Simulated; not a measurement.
**SeO3: a trial structure relaxed**

Where does SeO3 go from the start given, structure listed in a database for this formula (P2_12_12_1, No. 19)?

Method: DFT PBE, scalar-relativistic, plane waves, PAW.

**1. The starting structure**

It takes space group P2_12_12_1 (No. 19, orthorhombic). The conventional cell has a = 5.582 Å, b = 6.126 Å, c = 9.452 Å, α = 90.00°, β = 90.00°, γ = 90.00°. Se (site symmetry 1) has 3 O at 1.63 Å as nearest neighbours. O (site symmetry 1) has 1 Se at 1.63 Å as nearest neighbours.

Structure file:

```
CELL_PARAMETERS angstrom
5.58169 0.00000 0.00000
0.00000 6.12634 0.00000
0.00000 0.00000 9.45200
ATOMIC_POSITIONS crystal
Se 0.12998 0.97686 0.11630
Se 0.62998 0.52314 0.88370
Se 0.37002 0.02314 0.61630
Se 0.87002 0.47686 0.38370
O 0.90233 0.14119 0.09859
O 0.40233 0.35881 0.90141
O 0.59767 0.85881 0.59859
O 0.09767 0.64119 0.40141
O 0.38117 0.06788 0.18110
O 0.88117 0.43212 0.81890
O 0.11883 0.93212 0.68110
O 0.61883 0.56788 0.31890
O 0.09960 0.72118 0.07364
O 0.59960 0.77882 0.92636
O 0.40040 0.27882 0.57364
O 0.90040 0.22118 0.42636
```

**2. Probe: one point at the start**

File input.yaml:

```yaml
crystal:
  lattice:
    - [5.58169, 0.0, 0.0]
    - [0.0, 6.126338, 0.0]
    - [0.0, 0.0, 9.452005]
  atoms:
    - { symbol: Se, position: [0.129983, 0.976861, 0.116304] }
    - { symbol: Se, position: [0.629983, 0.523139, 0.883696] }
    - { symbol: Se, position: [0.370017, 0.023139, 0.616304] }
    - { symbol: Se, position: [0.870017, 0.476861, 0.383696] }
    - { symbol: O, position: [0.902335, 0.141187, 0.098594] }
    - { symbol: O, position: [0.402335, 0.358813, 0.901406] }
    - { symbol: O, position: [0.597665, 0.858813, 0.598594] }
    - { symbol: O, position: [0.097665, 0.641187, 0.401406] }
    - { symbol: O, position: [0.381172, 0.067876, 0.181098] }
    - { symbol: O, position: [0.881172, 0.432124, 0.818902] }
    - { symbol: O, position: [0.118828, 0.932124, 0.681098] }
    - { symbol: O, position: [0.618828, 0.567876, 0.318902] }
    - { symbol: O, position: [0.099598, 0.721176, 0.073644] }
    - { symbol: O, position: [0.599598, 0.778824, 0.926356] }
    - { symbol: O, position: [0.400402, 0.278824, 0.573644] }
    - { symbol: O, position: [0.900402, 0.221176, 0.426356] }
basis:
  ecutwfc: 420
kpoints:
  mp_grid: { grid: [4, 4, 2] }
hamiltonian:
  xc: pbe
scf:
  occupations: { method: gaussian, width: 0.1 }
  lower_state_search: "off"
output:
  forces: true
  stress: true
  eigenvalues: true
```

On the command line:

```console
> dft run input.yaml --threads 1 --pin off --max-ram 2560MiB --backend cpu --events-out ev --progress --plain --runs-dir out
```

Log, cut to the lines that bear on the results:

```text
[...]
SCF converged after 10 iterations
Free energy (F): -28659.371395 eV
[...]
E sigma→0 (E₀):  -28659.371395 eV
Fermi energy:    0.637559 eV
[...]
--- Forces (eV/Å), atoms counted from 1 ---
  atom   1  Se     0.04493046     0.06198666     0.15205742
  atom   2  Se     0.04493046    -0.06198666    -0.15205742
  atom   3  Se    -0.04493046    -0.06198666     0.15205742
  atom   4  Se    -0.04493046     0.06198666    -0.15205742
  atom   5  O      0.38052548    -0.17551871     0.03383236
  atom   6  O      0.38052548     0.17551871    -0.03383236
  atom   7  O     -0.38052548     0.17551871     0.03383236
  atom   8  O     -0.38052548    -0.17551871    -0.03383236
[...]
--- Stress (GPa, compression-positive) ---
       -1.592792       0.000000       0.000000
        0.000000      -1.663914       0.000000
        0.000000       0.000000       0.437728
  P = ⅓ Tr σ = -0.9397 GPa (-9.397 kbar)
--- Band table (eV; the first three rows and the last of 18) ---
[...]
```

Wall time 18 s (1 thread of Intel Xeon 6975P-C (Granite Rapids), shared host); peak memory 0.71 GiB.

Read-out: pressure -0.9 GPa, largest force 0.56 eV/Å, gap on this mesh 2.16 eV. Stress or forces are large, so a loose relaxation on a coarse mesh comes first.

(Part 1 of 3 ends here.)
